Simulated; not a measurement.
# Ni7Ge4: properties at the relaxed cell

The task, for Ni7Ge4: compare with the cell as listed.

Program: an electronic-structure code. Level of theory: DFT r2SCAN, scalar-relativistic, plane waves, PAW. These are calculated values, not measurements.

## (1) Starting point

The structure is hexagonal, space group P-6m2 (No. 187). The conventional cell has a = 3.936 Å, b = 3.936 Å, c = 9.934 Å, α = 90.00°, β = 90.00°, γ = 120.00°. Ni (site symmetry 3m) is surrounded by 8 Ni at 2.50 to 2.61 Å and 6 Ge at 2.60 to 2.61 Å. Ni (site symmetry 3m) is surrounded by 5 Ni at 2.40 to 2.58 Å and 6 Ge at 2.57 to 2.58 Å. Ni (site symmetry -6m2) is surrounded by 5 Ge at 2.27 to 2.54 Å and 6 Ni at 2.60 Å. Ni (site symmetry 3m) is surrounded by 5 Ge at 2.27 to 2.54 Å and 6 Ni at 2.58 to 2.61 Å. Ge (site symmetry 3m) has 10 Ni at 2.27 to 2.61 Å in its first shell of neighbours. Ge (site symmetry -6m2) is surrounded by 8 Ni at 2.43 to 2.57 Å. Ge (site symmetry -6m2) is surrounded by 11 Ni at 2.27 to 2.60 Å.

Structure file:

```
Ni Ge
1.0
     3.93576    0.00000    0.00000
    -1.96788    3.40847    0.00000
     0.00000    0.00000    9.93353
Ni Ge
7 4
Direct
  0.00000 0.00000 0.37320
  0.00000 0.00000 0.87897
  0.00000 0.00000 0.12103
  0.00000 0.00000 0.62680
  0.66667 0.33333 0.50000
  0.33333 0.66667 0.24447
  0.33333 0.66667 0.75553
  0.66667 0.33333 0.24394
  0.66667 0.33333 0.75606
  0.33333 0.66667 0.00000
  0.33333 0.66667 0.50000
```

It goes back to an entry of the Materials Project, which need not be the stable form.

It is the result of an earlier relaxation at this level (volume 12.11 Å³/atom; gap on the mesh: none (metal)).

## (2) The cell as listed, for comparison

Input file input.yaml:

```yaml
crystal:
  lattice:
    - [3.9358401748, 0.0, 0.0]
    - [-1.9679200874, 3.4085375766, 0.0]
    - [0.0, 0.0, 9.92155483]
  atoms:
    - { symbol: Ni, position: [0.0, 0.0, 0.37313423] }
    - { symbol: Ni, position: [0.0, 0.0, 0.87875668] }
    - { symbol: Ni, position: [0.0, 0.0, 0.12124332] }
    - { symbol: Ni, position: [0.0, 0.0, 0.62686577] }
    - { symbol: Ni, position: [0.66666667, 0.33333333, 0.5] }
    - { symbol: Ni, position: [0.33333333, 0.66666667, 0.24493464] }
    - { symbol: Ni, position: [0.33333333, 0.66666667, 0.75506536] }
    - { symbol: Ge, position: [0.66666667, 0.33333333, 0.24358416] }
    - { symbol: Ge, position: [0.66666667, 0.33333333, 0.75641584] }
    - { symbol: Ge, position: [0.33333333, 0.66666667, 0.0] }
    - { symbol: Ge, position: [0.33333333, 0.66666667, 0.5] }
basis:
  ecutwfc: 500
kpoints:
  mp_grid: { grid: [12, 12, 4] }
hamiltonian:
  xc: r2scan
scf:
  occupations: { method: gaussian, width: 0.1 }
output:
  forces: true
  stress: true
  eigenvalues: true
  populations: true
  write_density: true
  write_potential: true
  elf: true
  volumetric_format: npy
```

Launch:

```sh
dft run input.yaml --threads 2 --pin off --max-ram 5120MiB --backend cpu --events-out ev --progress --plain --runs-dir out
```

Log, shortened:

```text
Warning: RAYON_NUM_THREADS=2 ignored (pool sized by the plan → 2); use --threads N
[...]
Pseudopotentials: kind: paw
Pseudopotential: Ni, paw, valence charge 18, recommended cutoff 500 eV (meta_gga), Ni.paw
Pseudopotential: Ge, paw, valence charge 14, recommended cutoff 500 eV (meta_gga), Ge.paw
Functional definition: r2SCAN
[...]
Crystal: 11 atoms, lattice volume = 133.102 Å³
Basis set: ecut = 500 eV, 3355 PW (Γ), exchange–correlation on 120×120×300 points (64 copies of the dense FFT grid, shifted against one another)
Bands: 110, of which v1, the nominal top of the filled ones, is band 91 counted from 1 (90 counted from 0)
Symmetry: 12 space group operations
Space group: P-6m2 (ITA 187), of the structure as read, at distance tolerance 5.1e-5 Å
k-points: 57 of 576 (time reversal used)
[...]
SCF iter   1: F=—  HF=-58130.683003 eV  |F-HF|=—  |Δ(HF+E_count)|=         —  Δρ=2.63e-2  dr2=6.69e-1  dr2_τ=3.33e-1  ethr=1.77e-3  ⟨swp⟩=5.4  Hψ=21533  notcnv=0  defer=290
[...]
SCF iter  11: F=-58131.101834 eV  HF=-58131.101834 eV  |F-HF|=1.83e-8  |Δ(HF+E_count)|=   3.68e-9  Δρ=4.56e-6  dr2=2.07e-8  dr2_τ=1.47e-10  ethr=5.49e-11  ⟨swp⟩=7.5  Hψ=38662  notcnv=0
[...]
SCF converged after 11 iterations
Free energy (F): -58131.101834 eV
[...]
E sigma→0 (E₀):  -58131.084854 eV
Entropy (-TS):   -0.033961 eV (-3.087 meV/atom)
Fermi energy:    17.008973 eV
[...]
--- Forces (eV/Å), atoms counted from 1 ---
  atom   1  Ni    -0.00000000     0.00000000     0.02118188
  atom   2  Ni    -0.00000000    -0.00000000     0.02576897
  atom   3  Ni    -0.00000000     0.00000000    -0.02576897
  atom   4  Ni    -0.00000000     0.00000000    -0.02118188
  atom   5  Ni     0.00000000     0.00000000     0.00000000
  atom   6  Ni     0.00000000    -0.00000000    -0.01611460
  atom   7  Ni    -0.00000000    -0.00000000     0.01611460
  atom   8  Ge     0.00000000     0.00000000     0.00484904
[...]
--- Stress (GPa, compression-positive) ---
        0.122742       0.000000       0.000000
       -0.000000       0.122742       0.000000
        0.000000       0.000000       0.299665
  P = ⅓ Tr σ = 0.1817 GPa (1.817 kbar)
--- Band table (eV; the first three rows and the last of 57) ---
[...]
--- Löwdin populations: 11 sites ---
  site symbol       q [e]
     0     Ni     17.5267
     1     Ni     17.5311
     2     Ni     17.5311
     3     Ni     17.5267
     4     Ni     17.5662
     5     Ni     17.5442
     6     Ni     17.5442
     7     Ge     14.4936
     8     Ge     14.4936
     9     Ge     14.4464
    10     Ge     14.5786
  spilling = 0.006691 (of n_electrons = 182.000000)
```

Wall time 69 s (2 threads of Intel Xeon 6975P-C (Granite Rapids), shared host); peak memory 1.2 GiB.

By site:

```csv
atom,Löwdin electrons
Ni1,17.53
Ni2,17.53
Ni3,17.53
Ni4,17.53
Ni5,17.57
Ni6,17.54
Ni7,17.54
Ge8,14.49
Ge9,14.49
Ge10,14.45
Ge11,14.58
```

The Löwdin counts miss 1.22 of the 182 electrons, which the atomic orbitals do not span, so they are no charges.

Density in a lattice plane of the grid's cell (edges 3.94 and 9.92 Å, at 0.667 of the third edge), which holds Ni and Ge.

Ten even steps from '0' (0.14 e/Å³) to '9' (43.50 e/Å³):
```
0001000000
0000000000
0000000000
0002100000
0019600000
0001000000
0000000000
0000000000
0001000000
0009500000
0001000000
0000000000
0000000000
0001000000
0019600000
0002100000
0000000000
0000000000
0001000000
0009500000
```
Columns run along the first of these edges and rows up along the second, over one cell in 10 and 20 even steps from the bottom left corner. Atoms in the plane (fractional): Ni at (0.33, 0.24), Ni at (0.33, 0.76), Ge at (0.33, 0.00), Ge at (0.33, 0.50).

ELF in the same plane.

Values, 12 rows by 6 columns:
```
0.28 0.42 0.37 0.42 0.28 0.18
0.32 0.19 0.21 0.18 0.32 0.32
0.41 0.26 0.65 0.26 0.40 0.44
0.27 0.19 0.19 0.18 0.28 0.25
0.29 0.37 0.32 0.37 0.29 0.23
0.42 0.25 0.03 0.26 0.40 0.19
0.29 0.37 0.32 0.37 0.29 0.23
0.27 0.19 0.19 0.18 0.28 0.25
0.41 0.26 0.65 0.26 0.40 0.44
0.32 0.19 0.21 0.18 0.32 0.32
0.28 0.42 0.37 0.42 0.28 0.18
0.48 0.24 0.12 0.24 0.46 0.27
```
Columns run along the first of these edges and rows up along the second, over one cell in 6 and 12 even steps from the bottom left corner. Atoms in the plane (fractional): Ni at (0.33, 0.24), Ni at (0.33, 0.76), Ge at (0.33, 0.00), Ge at (0.33, 0.50).

Both are smooth fields of the valence electrons: close to the nuclei they are not physical.

The highest ELF values outside the cores: 0.58 beside Ge, off the lines to its neighbours, 1.2 Å from Ge.

## (3) Atoms relaxed in the listed cell

Changes to input.yaml since step 2:

```diff
@@ -29,6 +29,5 @@
   eigenvalues: true
-  populations: true
-  write_density: true
-  write_potential: true
-  elf: true
-  volumetric_format: npy
+relax:
+  adjacent_minimum: "off"
+  f_tol: 0.01
+  max_steps: 40
```

Launch:

```sh
dft run input.yaml --threads 2 --pin off --max-ram 5120MiB --backend cpu --events-out ev --progress --plain --runs-dir out
```

Log, shortened:

```text
Warning: output.stress: scf.convergence.dr2_threshold = 1e-7 eV (the SCF's general default) is looser than the 1.1e-9 eV advised for a printed stress (1e-10 eV for each atom of the cell: 11). What an SCF threshold leaves in a stress goes as its square root, and in the free energy as the [...]
Warning: RAYON_NUM_THREADS=2 ignored (pool sized by the plan → 2); use --threads N
[...]
[... 4 set-up lines as earlier in the session ...]
[...]
Crystal: 11 atoms, lattice volume = 133.102 Å³
Basis set: ecut = 500 eV, 3355 PW (Γ), exchange–correlation on 120×120×300 points (64 copies of the dense FFT grid, shifted against one another)
Bands: 110, of which v1, the nominal top of the filled ones, is band 91 counted from 1 (90 counted from 0)
[... 2 set-up lines as earlier in the session ...]
[...]
--- Band table (eV; the first three rows and the last of 57) ---
[...]
--- Relaxed structure (3 steps of the walk, 3 accepted, 0 SCFs on fresh bases) ---
  F+E_penalty+E_count = -58131.10195621 eV   max|allowed force component| = 4.053e-3 eV/Å
  atoms:
    - { symbol: Ni, position: [-1.3457248719103403e-17, -3.7007434171404814e-17, 0.3732632566584701] }
    - { symbol: Ni, position: [-1.3457248719103403e-17, -3.7007434171404814e-17, 0.8789315467404913] }
    - { symbol: Ni, position: [-1.3457248719103403e-17, -3.7007434171404814e-17, 0.12106845325950857] }
    - { symbol: Ni, position: [-1.3457248719103403e-17, -3.7007434171404814e-17, 0.6267367433415298] }
    - { symbol: Ni, position: [0.6666666666666667, 0.33333333333333337, 0.5] }
    - { symbol: Ni, position: [0.3333333333333334, 0.6666666666666667, 0.24467724092715692] }
    - { symbol: Ni, position: [0.3333333333333334, 0.6666666666666667, 0.7553227590728432] }
    - { symbol: Ge, position: [0.6666666666666667, 0.33333333333333337, 0.24368969837153845] }
    - { symbol: Ge, position: [0.6666666666666667, 0.33333333333333337, 0.7563103016284614] }
    - { symbol: Ge, position: [0.3333333333333334, 0.6666666666666667, -4.967156637802837e-21] }
    - { symbol: Ge, position: [0.3333333333333334, 0.6666666666666667, 0.5] }
```

Wall time 2.6 min (2 threads of Intel Xeon 6975P-C (Granite Rapids), shared host); peak memory 1.3 GiB.

The steps of the relaxation:

```
step  energy from step 1 (eV/cell)  largest force component (eV/Å)
   1                        0.0000                          0.0257
   2                       -0.0001                          0.0139
   3                       -0.0001                          0.0041
```

Step 1 is the start.

## (4) Summary of results

| quantity | value |
| --- | --- |
| listed cell | 0.0 meV/atom above the relaxed cell, 0.2 GPa, gap none (metal) |
| listed cell, atoms relaxed | 0.0 meV/atom above the relaxed cell, 0.2 GPa, gap none (metal) |

In words: Held at the listed cell, the crystal is under 0.2 GPa and lies 0.0 meV/atom higher. Spin polarisation is off in the runs that give these values; a magnetic solution could lie lower.
